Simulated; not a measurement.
# GaPHS (doublet): r2SCAN0, wB97M-V over a scan of the distance P1–Ga2, cc-pVDZ

How well do these functionals follow the top wave-function level for GaPHS (doublet) over a scan of the distance P1–Ga2?

The runs use an electronic-structure code, Gaussian basis; cc-pVDZ, all electrons in the functionals.

The runs, in order: r2SCAN0, wB97M-V, at 1.777 Å; 2.070 Å; 2.268 Å; 2.539 Å; 2.772 Å; 3.087 Å; 3.629 Å; 4.096 Å; 4.966 Å; 6.231 Å; 7.550 Å (not every functional at every point).

49 further runs of the same task are left out: 7 for a known fault of the program, 4 for a mislabelled method, 30 that didn't finish, 8 set aside as unsound or not needed.

**1. The geometry**

The geometry derives from a PBE0/def2-TZVP stationary point (not a proven minimum). One bond is set to the value named and the two fragments are kept rigid. No spin-orbit coupling is included. The filled d shell of Ga may be among the frozen orbitals whatever the setting's name suggests; the logs give the count.

4 atoms, charge 0, spin multiplicity 2.

Atoms are counted from 1 here; the program's logs count them from 0.

Bond lengths: P1–Ga2 2.268 Å, P1–H4 1.428 Å, Ga2–S3 2.019 Å. Angles: Ga2–P1–H4 89.2°, P1–Ga2–S3 178.3°.

As a file:

```
P     0.00000   -0.39948    1.63024
Ga    0.00001   -0.31982   -0.63634
S     0.00000   -0.30846   -2.65539
H     0.00000    1.02776    1.66149
```

No dispersion term is added; wB97M-V holds VV10 nonlocal correlation.

The geometry shown and the zero of energy belong to the point 2.268 Å. The yardstick, UCCSDT(Q), and other wave-function levels (R restricted, U unrestricted, valence and pair active spaces) come from earlier runs.

**2. r2SCAN0, 1.777 Å**

The input, in.yaml:

```yaml
crystal:
  periodic: [false, false, false]
  atoms:
    - {symbol: P, position_ang: [-0.000002, -0.390856, 1.384901]}
    - {symbol: Ga, position_ang: [0.000008, -0.328445, -0.391003]}
    - {symbol: S, position_ang: [-0.000005, -0.317080, -2.410052]}
    - {symbol: H, position_ang: [-0.000001, 1.036381, 1.416154]}
basis:
  gaussian: {orbitals: cc-pVDZ}
magnetization: {spin_polarized: true, initial_magnetization: 1}
hamiltonian: {xc: {name: r2SCAN0}}
```

Launch:

```
> dft run in.yaml --threads 1 --pin off --events-out ev --progress --plain --max-ram 2393MiB
```

What it wrote:

```text
Functional definition: r2SCAN0
  name "r2SCAN0"
  cite "Bursch, Neugebauer, Ehlert & Grimme, J. Chem. Phys. 156, 134105 (2022) doi:10.1063/5.0086040"
  cite "Furness, Kaplan, Ning, Perdew & Sun, J. Phys. Chem. Lett. 11, 8208 (2020) doi:10.1021/acs.jpclett.0c02405"
  cite "Furness, Kaplan, Ning, Perdew & Sun, J. Phys. Chem. Lett. 11, 9248 (2020) doi:10.1021/acs.jpclett.0c03077"
  parent r2scan
  parameter a = 0.25
  parameter k0 = 0.174
  parameter k1 = 0.065
  parameter a1 = 4.9479
  exchange = (1 - a)*r2scan_x(k0 = k0, k1 = k1, a1 = a1) + a*exact_x
  correlation = r2scan_c
752 factors; integrals over basis functions are off by at most 1.3e-3 eV
mean field evaluation 1: about -72510.9095 eV, gradient 1.4e1 eV
mean field evaluation 2: about -72507.4815 eV, gradient 2.6e1 eV
mean field evaluation 4: about -72512.3076 eV, gradient 2.1e0 eV
mean field evaluation 8: about -72512.4106 eV, gradient 4.2e-1 eV
mean field evaluation 16: about -72512.4140 eV, gradient 2.8e-3 eV
mean field evaluation 32: about -72512.1187 eV, gradient 1.6e0 eV
mean field -72512.41403696 eV, -2664.7820651788 hartree, gradient 3.2e-5 eV, S^2 0.784612; 4 other end points of the search recorded, 0 dependent functions left out
reference -72512.41404575 eV, -2664.7820655018 hartree; 32, 31 occupied and 36, 37 virtual orbitals, 752 factors
Total energy: -72512.41404575 eV, -2664.7820655018 hartree
```

It took 17 s on 1 thread of Arm Neoverse V1, shared host.

From the report: ⟨S²⟩ of the determinant 0.785 (pure doublet: 0.75).

**3. r2SCAN0, 2.070 Å**

The input, in.yaml:

```yaml
crystal:
  periodic: [false, false, false]
  atoms:
    - {symbol: P, position_ang: [-0.000002, -0.396001, 1.531310]}
    - {symbol: Ga, position_ang: [0.000008, -0.323300, -0.537412]}
    - {symbol: S, position_ang: [-0.000005, -0.311935, -2.556461]}
    - {symbol: H, position_ang: [-0.000001, 1.031236, 1.562563]}
basis:
  gaussian: {orbitals: cc-pVDZ}
magnetization: {spin_polarized: true, initial_magnetization: 1}
hamiltonian: {xc: {name: r2SCAN0}}
```

Same command.

What it wrote, shortened:

```text
Functional definition: r2SCAN0
  name "r2SCAN0"
  cite "Bursch, Neugebauer, Ehlert & Grimme, J. Chem. Phys. 156, 134105 (2022) doi:10.1063/5.0086040"
  cite "Furness, Kaplan, Ning, Perdew & Sun, J. Phys. Chem. Lett. 11, 8208 (2020) doi:10.1021/acs.jpclett.0c02405"
  cite "Furness, Kaplan, Ning, Perdew & Sun, J. Phys. Chem. Lett. 11, 9248 (2020) doi:10.1021/acs.jpclett.0c03077"
  parent r2scan
[...]
753 factors; integrals over basis functions are off by at most 1.3e-3 eV
[...]
mean field -72514.79059809 eV, -2664.8694021895 hartree, gradient 4.5e-5 eV, S^2 0.775191; 2 other end points of the search recorded, 0 dependent functions left out
reference -72514.79060699 eV, -2664.8694025163 hartree; 32, 31 occupied and 36, 37 virtual orbitals, 753 factors
Total energy: -72514.79060699 eV, -2664.8694025163 hartree
```

Wall time 15 s (1 thread of Arm Neoverse V1, shared host).

From the report: ⟨S²⟩ of the determinant 0.775 (pure doublet: 0.75).

**4. r2SCAN0, 2.268 Å**

The input, in.yaml:

```yaml
crystal:
  periodic: [false, false, false]
  atoms:
    - {symbol: P, position_ang: [-0.000003, -0.399478, 1.630239]}
    - {symbol: Ga, position_ang: [0.000009, -0.319823, -0.636341]}
    - {symbol: S, position_ang: [-0.000004, -0.308458, -2.655390]}
    - {symbol: H, position_ang: [-0.000002, 1.027759, 1.661492]}
basis:
  gaussian: {orbitals: cc-pVDZ}
magnetization: {spin_polarized: true, initial_magnetization: 1}
hamiltonian: {xc: {name: r2SCAN0}}
```

Launched as before.

What it wrote, shortened:

```text
Functional definition: r2SCAN0
  name "r2SCAN0"
  cite "Bursch, Neugebauer, Ehlert & Grimme, J. Chem. Phys. 156, 134105 (2022) doi:10.1063/5.0086040"
  cite "Furness, Kaplan, Ning, Perdew & Sun, J. Phys. Chem. Lett. 11, 8208 (2020) doi:10.1021/acs.jpclett.0c02405"
  cite "Furness, Kaplan, Ning, Perdew & Sun, J. Phys. Chem. Lett. 11, 9248 (2020) doi:10.1021/acs.jpclett.0c03077"
  parent r2scan
[...]
754 factors; integrals over basis functions are off by at most 9.6e-4 eV
[...]
mean field -72515.07569425 eV, -2664.8798792800 hartree, gradient 4.5e-5 eV, S^2 0.763401; 0 other end points of the search recorded, 0 dependent functions left out
reference -72515.07570319 eV, -2664.8798796086 hartree; 32, 31 occupied and 36, 37 virtual orbitals, 754 factors
Total energy: -72515.07570319 eV, -2664.8798796086 hartree
```

Run time: 12 s. Hardware: 1 thread of Arm Neoverse V1, shared host.

From the report: ⟨S²⟩ of the determinant 0.763 (pure doublet: 0.75).

**5. r2SCAN0, 2.539 Å**

The input, in.yaml:

```yaml
crystal:
  periodic: [false, false, false]
  atoms:
    - {symbol: P, position_ang: [-0.000004, -0.404237, 1.765666]}
    - {symbol: Ga, position_ang: [0.000010, -0.315064, -0.771768]}
    - {symbol: S, position_ang: [-0.000003, -0.303699, -2.790817]}
    - {symbol: H, position_ang: [-0.000003, 1.023000, 1.796919]}
basis:
  gaussian: {orbitals: cc-pVDZ}
magnetization: {spin_polarized: true, initial_magnetization: 1}
hamiltonian: {xc: {name: r2SCAN0}}
```

The command is unchanged.

What it wrote, shortened:

```text
Functional definition: r2SCAN0
  name "r2SCAN0"
  cite "Bursch, Neugebauer, Ehlert & Grimme, J. Chem. Phys. 156, 134105 (2022) doi:10.1063/5.0086040"
  cite "Furness, Kaplan, Ning, Perdew & Sun, J. Phys. Chem. Lett. 11, 8208 (2020) doi:10.1021/acs.jpclett.0c02405"
  cite "Furness, Kaplan, Ning, Perdew & Sun, J. Phys. Chem. Lett. 11, 9248 (2020) doi:10.1021/acs.jpclett.0c03077"
  parent r2scan
[...]
754 factors; integrals over basis functions are off by at most 9.6e-4 eV
[...]
mean field -72514.79820160 eV, -2664.8696816131 hartree, gradient 7.9e-5 eV, S^2 0.760924; 0 other end points of the search recorded, 0 dependent functions left out
reference -72514.79821068 eV, -2664.8696819471 hartree; 32, 31 occupied and 36, 37 virtual orbitals, 754 factors
Total energy: -72514.79821068 eV, -2664.8696819471 hartree
```

It took 13 s on 1 thread of Arm Neoverse V1, shared host.

From the report: ⟨S²⟩ of the determinant 0.761 (pure doublet: 0.75).

From 2.268 Å: +26.8 kJ/mol.

**6. r2SCAN0, 2.772 Å**

The input, in.yaml:

```yaml
crystal:
  periodic: [false, false, false]
  atoms:
    - {symbol: P, position_ang: [-0.000004, -0.408329, 1.882094]}
    - {symbol: Ga, position_ang: [0.000010, -0.310972, -0.888196]}
    - {symbol: S, position_ang: [-0.000003, -0.299607, -2.907245]}
    - {symbol: H, position_ang: [-0.000003, 1.018908, 1.913347]}
basis:
  gaussian: {orbitals: cc-pVDZ}
magnetization: {spin_polarized: true, initial_magnetization: 1}
hamiltonian: {xc: {name: r2SCAN0}}
```

The command is unchanged.

What it wrote, shortened:

```text
Functional definition: r2SCAN0
  name "r2SCAN0"
  cite "Bursch, Neugebauer, Ehlert & Grimme, J. Chem. Phys. 156, 134105 (2022) doi:10.1063/5.0086040"
  cite "Furness, Kaplan, Ning, Perdew & Sun, J. Phys. Chem. Lett. 11, 8208 (2020) doi:10.1021/acs.jpclett.0c02405"
  cite "Furness, Kaplan, Ning, Perdew & Sun, J. Phys. Chem. Lett. 11, 9248 (2020) doi:10.1021/acs.jpclett.0c03077"
  parent r2scan
[...]
754 factors; integrals over basis functions are off by at most 9.7e-4 eV
[...]
mean field -72514.32311084 eV, -2664.8522223500 hartree, gradient 8.6e-5 eV, S^2 0.769536; 2 other end points of the search recorded, 0 dependent functions left out
reference -72514.32312007 eV, -2664.8522226891 hartree; 32, 31 occupied and 36, 37 virtual orbitals, 754 factors
Total energy: -72514.32312007 eV, -2664.8522226891 hartree
```

Run time: 14 s. Hardware: 1 thread of Arm Neoverse V1, shared host.

From the report: ⟨S²⟩ of the determinant 0.770 (pure doublet: 0.75).

From 2.268 Å: +72.6 kJ/mol.

**7. r2SCAN0, 3.087 Å**

The input, in.yaml:

```yaml
crystal:
  periodic: [false, false, false]
  atoms:
    - {symbol: P, position_ang: [-0.000005, -0.413861, 2.039497]}
    - {symbol: Ga, position_ang: [0.000011, -0.305440, -1.045599]}
    - {symbol: S, position_ang: [-0.000002, -0.294075, -3.064648]}
    - {symbol: H, position_ang: [-0.000004, 1.013376, 2.070750]}
basis:
  gaussian: {orbitals: cc-pVDZ}
magnetization: {spin_polarized: true, initial_magnetization: 1}
hamiltonian: {xc: {name: r2SCAN0}}
```

Launched as before.

What it wrote, shortened:

```text
Functional definition: r2SCAN0
  name "r2SCAN0"
  cite "Bursch, Neugebauer, Ehlert & Grimme, J. Chem. Phys. 156, 134105 (2022) doi:10.1063/5.0086040"
  cite "Furness, Kaplan, Ning, Perdew & Sun, J. Phys. Chem. Lett. 11, 8208 (2020) doi:10.1021/acs.jpclett.0c02405"
  cite "Furness, Kaplan, Ning, Perdew & Sun, J. Phys. Chem. Lett. 11, 9248 (2020) doi:10.1021/acs.jpclett.0c03077"
  parent r2scan
[...]
754 factors; integrals over basis functions are off by at most 9.7e-4 eV
[...]
mean field -72513.64736298 eV, -2664.8273890740 hartree, gradient 2.4e-5 eV, S^2 0.932650; 2 other end points of the search recorded, 0 dependent functions left out
reference -72513.64737238 eV, -2664.8273894195 hartree; 32, 31 occupied and 36, 37 virtual orbitals, 754 factors
Total energy: -72513.64737238 eV, -2664.8273894195 hartree
```

Run time: 17 s. Hardware: 1 thread of Arm Neoverse V1, shared host.

From the report: ⟨S²⟩ of the determinant 0.933 (pure doublet: 0.75).

From 2.268 Å: +137.8 kJ/mol.

**8. r2SCAN0, 3.629 Å**

The input, in.yaml:

```yaml
crystal:
  periodic: [false, false, false]
  atoms:
    - {symbol: P, position_ang: [-0.000007, -0.423379, 2.310330]}
    - {symbol: Ga, position_ang: [0.000013, -0.295922, -1.316432]}
    - {symbol: S, position_ang: [0.000000, -0.284557, -3.335481]}
    - {symbol: H, position_ang: [-0.000006, 1.003858, 2.341583]}
basis:
  gaussian: {orbitals: cc-pVDZ}
magnetization: {spin_polarized: true, initial_magnetization: 1}
hamiltonian: {xc: {name: r2SCAN0}}
```

Same command.

What it wrote, shortened:

```text
Functional definition: r2SCAN0
  name "r2SCAN0"
  cite "Bursch, Neugebauer, Ehlert & Grimme, J. Chem. Phys. 156, 134105 (2022) doi:10.1063/5.0086040"
  cite "Furness, Kaplan, Ning, Perdew & Sun, J. Phys. Chem. Lett. 11, 8208 (2020) doi:10.1021/acs.jpclett.0c02405"
  cite "Furness, Kaplan, Ning, Perdew & Sun, J. Phys. Chem. Lett. 11, 9248 (2020) doi:10.1021/acs.jpclett.0c03077"
  parent r2scan
[...]
754 factors; integrals over basis functions are off by at most 9.7e-4 eV
[...]
mean field -72512.99674228 eV, -2664.8034792044 hartree, gradient 5.7e-5 eV, S^2 1.504477; 6 other end points of the search recorded, 0 dependent functions left out
reference -72512.99675204 eV, -2664.8034795629 hartree; 32, 31 occupied and 36, 37 virtual orbitals, 754 factors
Total energy: -72512.99675204 eV, -2664.8034795629 hartree
```

It took 43 s on 1 thread of Arm Neoverse V1, shared host.

From the report: ⟨S²⟩ of the determinant 1.504 (pure doublet: 0.75). The determinant is far from a pure spin state, so its energy mixes those of several spin states (harmless only where they are near-degenerate, as at dissociation).

From 2.268 Å: +200.6 kJ/mol.

**9. r2SCAN0, 4.096 Å**

The input, in.yaml:

```yaml
crystal:
  periodic: [false, false, false]
  atoms:
    - {symbol: P, position_ang: [-0.000008, -0.431579, 2.543685]}
    - {symbol: Ga, position_ang: [0.000014, -0.287722, -1.549787]}
    - {symbol: S, position_ang: [0.000001, -0.276357, -3.568836]}
    - {symbol: H, position_ang: [-0.000007, 0.995658, 2.574938]}
basis:
  gaussian: {orbitals: cc-pVDZ}
magnetization: {spin_polarized: true, initial_magnetization: 1}
hamiltonian: {xc: {name: r2SCAN0}}
```

Launched as before.

What it wrote, shortened:

```text
Functional definition: r2SCAN0
  name "r2SCAN0"
  cite "Bursch, Neugebauer, Ehlert & Grimme, J. Chem. Phys. 156, 134105 (2022) doi:10.1063/5.0086040"
  cite "Furness, Kaplan, Ning, Perdew & Sun, J. Phys. Chem. Lett. 11, 8208 (2020) doi:10.1021/acs.jpclett.0c02405"
  cite "Furness, Kaplan, Ning, Perdew & Sun, J. Phys. Chem. Lett. 11, 9248 (2020) doi:10.1021/acs.jpclett.0c03077"
  parent r2scan
[...]
756 factors; integrals over basis functions are off by at most 9.7e-4 eV
[...]
mean field -72512.79631098 eV, -2664.7961134900 hartree, gradient 2.0e-5 eV, S^2 1.683489; 7 other end points of the search recorded, 0 dependent functions left out
reference -72512.79632107 eV, -2664.7961138608 hartree; 32, 31 occupied and 36, 37 virtual orbitals, 756 factors
Total energy: -72512.79632107 eV, -2664.7961138608 hartree
```

Wall time 60 s (1 thread of Arm Neoverse V1, shared host); peak memory 0.27 GiB.

From the report: ⟨S²⟩ of the determinant 1.683 (pure doublet: 0.75). The determinant is far from a pure spin state, so its energy mixes those of several spin states (harmless only where they are near-degenerate, as at dissociation).

From 2.268 Å: +219.9 kJ/mol.

**10. r2SCAN0, 4.966 Å**

The input, in.yaml:

```yaml
crystal:
  periodic: [false, false, false]
  atoms:
    - {symbol: P, position_ang: [-0.000010, -0.446857, 2.978417]}
    - {symbol: Ga, position_ang: [0.000016, -0.272444, -1.984519]}
    - {symbol: S, position_ang: [0.000003, -0.261079, -4.003568]}
    - {symbol: H, position_ang: [-0.000009, 0.980380, 3.009670]}
basis:
  gaussian: {orbitals: cc-pVDZ}
magnetization: {spin_polarized: true, initial_magnetization: 1}
hamiltonian: {xc: {name: r2SCAN0}}
```

Launched as before.

What it wrote, shortened:

```text
Functional definition: r2SCAN0
  name "r2SCAN0"
  cite "Bursch, Neugebauer, Ehlert & Grimme, J. Chem. Phys. 156, 134105 (2022) doi:10.1063/5.0086040"
  cite "Furness, Kaplan, Ning, Perdew & Sun, J. Phys. Chem. Lett. 11, 8208 (2020) doi:10.1021/acs.jpclett.0c02405"
  cite "Furness, Kaplan, Ning, Perdew & Sun, J. Phys. Chem. Lett. 11, 9248 (2020) doi:10.1021/acs.jpclett.0c03077"
  parent r2scan
[...]
756 factors; integrals over basis functions are off by at most 9.7e-4 eV
[...]
mean field -72512.68872005 eV, -2664.7921595960 hartree, gradient 1.5e-5 eV, S^2 1.760940; 7 other end points of the search recorded, 0 dependent functions left out
reference -72512.68873092 eV, -2664.7921599956 hartree; 32, 31 occupied and 36, 37 virtual orbitals, 756 factors
Total energy: -72512.68873092 eV, -2664.7921599956 hartree
```

Wall time 60 s (1 thread of Arm Neoverse V1, shared host); peak memory 0.27 GiB.

From the report: ⟨S²⟩ of the determinant 1.761 (pure doublet: 0.75). The determinant is far from a pure spin state, so its energy mixes those of several spin states (harmless only where they are near-degenerate, as at dissociation).

From 2.268 Å: +230.3 kJ/mol.

**11. r2SCAN0, 6.231 Å**

The input, in.yaml:

```yaml
crystal:
  periodic: [false, false, false]
  atoms:
    - {symbol: P, position_ang: [-0.000013, -0.469072, 3.610527]}
    - {symbol: Ga, position_ang: [0.000019, -0.250229, -2.616629]}
    - {symbol: S, position_ang: [0.000006, -0.238864, -4.635678]}
    - {symbol: H, position_ang: [-0.000012, 0.958165, 3.641780]}
basis:
  gaussian: {orbitals: cc-pVDZ}
magnetization: {spin_polarized: true, initial_magnetization: 1}
hamiltonian: {xc: {name: r2SCAN0}}
```

The command is unchanged.

What it wrote, shortened:

```text
Functional definition: r2SCAN0
  name "r2SCAN0"
  cite "Bursch, Neugebauer, Ehlert & Grimme, J. Chem. Phys. 156, 134105 (2022) doi:10.1063/5.0086040"
  cite "Furness, Kaplan, Ning, Perdew & Sun, J. Phys. Chem. Lett. 11, 8208 (2020) doi:10.1021/acs.jpclett.0c02405"
  cite "Furness, Kaplan, Ning, Perdew & Sun, J. Phys. Chem. Lett. 11, 9248 (2020) doi:10.1021/acs.jpclett.0c03077"
  parent r2scan
[...]
756 factors; integrals over basis functions are off by at most 9.7e-4 eV
[...]
mean field -72512.66571461 eV, -2664.7913141616 hartree, gradient 4.4e-5 eV, S^2 1.770283; 6 other end points of the search recorded, 0 dependent functions left out
reference -72512.66572622 eV, -2664.7913145886 hartree; 32, 31 occupied and 36, 37 virtual orbitals, 756 factors
Total energy: -72512.66572622 eV, -2664.7913145886 hartree
```

Run time: 50 s. Hardware: 1 thread of Arm Neoverse V1, shared host; peak memory 0.27 GiB.

From the report: ⟨S²⟩ of the determinant 1.770 (pure doublet: 0.75). The determinant is far from a pure spin state, so its energy mixes those of several spin states (harmless only where they are near-degenerate, as at dissociation).

From 2.268 Å: +232.5 kJ/mol.

**12. r2SCAN0, 7.550 Å**

The input, in.yaml:

```yaml
crystal:
  periodic: [false, false, false]
  atoms:
    - {symbol: P, position_ang: [-0.000017, -0.492234, 4.269620]}
    - {symbol: Ga, position_ang: [0.000023, -0.227067, -3.275722]}
    - {symbol: S, position_ang: [0.000010, -0.215702, -5.294771]}
    - {symbol: H, position_ang: [-0.000016, 0.935003, 4.300873]}
basis:
  gaussian: {orbitals: cc-pVDZ}
magnetization: {spin_polarized: true, initial_magnetization: 1}
hamiltonian: {xc: {name: r2SCAN0}}
```

Launched as before.

What it wrote, shortened:

```text
Functional definition: r2SCAN0
  name "r2SCAN0"
  cite "Bursch, Neugebauer, Ehlert & Grimme, J. Chem. Phys. 156, 134105 (2022) doi:10.1063/5.0086040"
  cite "Furness, Kaplan, Ning, Perdew & Sun, J. Phys. Chem. Lett. 11, 8208 (2020) doi:10.1021/acs.jpclett.0c02405"
  cite "Furness, Kaplan, Ning, Perdew & Sun, J. Phys. Chem. Lett. 11, 9248 (2020) doi:10.1021/acs.jpclett.0c03077"
  parent r2scan
[...]
756 factors; integrals over basis functions are off by at most 9.7e-4 eV
[...]
mean field -72512.66346026 eV, -2664.7912313161 hartree, gradient 1.7e-5 eV, S^2 1.770598; 6 other end points of the search recorded, 0 dependent functions left out
reference -72512.66347305 eV, -2664.7912317860 hartree; 32, 31 occupied and 36, 37 virtual orbitals, 756 factors
Total energy: -72512.66347305 eV, -2664.7912317860 hartree
```

Wall time 51 s (1 thread of Arm Neoverse V1, shared host); peak memory 0.32 GiB.

From the report: ⟨S²⟩ of the determinant 1.771 (pure doublet: 0.75). The determinant is far from a pure spin state, so its energy mixes those of several spin states (harmless only where they are near-degenerate, as at dissociation).

From 2.268 Å: +232.7 kJ/mol.

**13. wB97M-V, 1.777 Å**

The input, in.yaml:

```yaml
crystal:
  periodic: [false, false, false]
  atoms:
    - {symbol: P, position_ang: [-0.000002, -0.390856, 1.384901]}
    - {symbol: Ga, position_ang: [0.000008, -0.328445, -0.391003]}
    - {symbol: S, position_ang: [-0.000005, -0.317080, -2.410052]}
    - {symbol: H, position_ang: [-0.000001, 1.036381, 1.416154]}
basis:
  gaussian: {orbitals: cc-pVDZ}
magnetization: {spin_polarized: true, initial_magnetization: 1}
hamiltonian: {xc: {name: wB97M-V}}
output: {orbitals: {seedname: orbitals}}
```

The command is unchanged.

What it wrote, shortened:

```text
Functional definition: wB97M-V
  name "wB97M-V"
  cite "Mardirossian & Head-Gordon, J. Chem. Phys. 144, 214110 (2016) doi:10.1063/1.4952647"
  cite "Becke, J. Chem. Phys. 107, 8554 (1997) doi:10.1063/1.475007"
  cite "Vydrov & Van Voorhis, J. Chem. Phys. 133, 244103 (2010) doi:10.1063/1.3521275"
  # Of w^i u^j: cxij and so on, Table III.
[...]
  gx(w, u) = 1 - cx + cx01*u + cx10*w
  gss(w, u) = css00 + css04*u^4 + css10*w + css20*w^2 + css43*w^4*u^3
  gos(w, u) = cos00 + cos10*w + (cos20 + cos21*u)*w^2 + (cos60 + cos61*u)*w^6
[...]
      + integral(e_c_pw_mod_opposite_spin*gos(b97_w_opposite, b97_u_opposite)) + vv10(b, c)
752 factors; integrals over basis functions are off by at most 1.3e-3 eV
200 factors; integrals over basis functions are off by at most 7.9e-6 eV
[...]
mean field -72510.95062519 eV, -2664.7282857882 hartree, gradient 2.2e-5 eV, S^2 0.777950; 4 other end points of the search recorded, 0 dependent functions left out
reference -72510.95066229 eV, -2664.7282871515 hartree; 32, 31 occupied and 36, 37 virtual orbitals, 752 factors
Total energy: -72510.95066229 eV, -2664.7282871515 hartree
```

It took 36 s on 1 thread of Arm Neoverse V1, shared host; peak memory 0.35 GiB.

From the report: ⟨S²⟩ of the determinant 0.778 (pure doublet: 0.75).

(Part 1 of 2 ends here.)
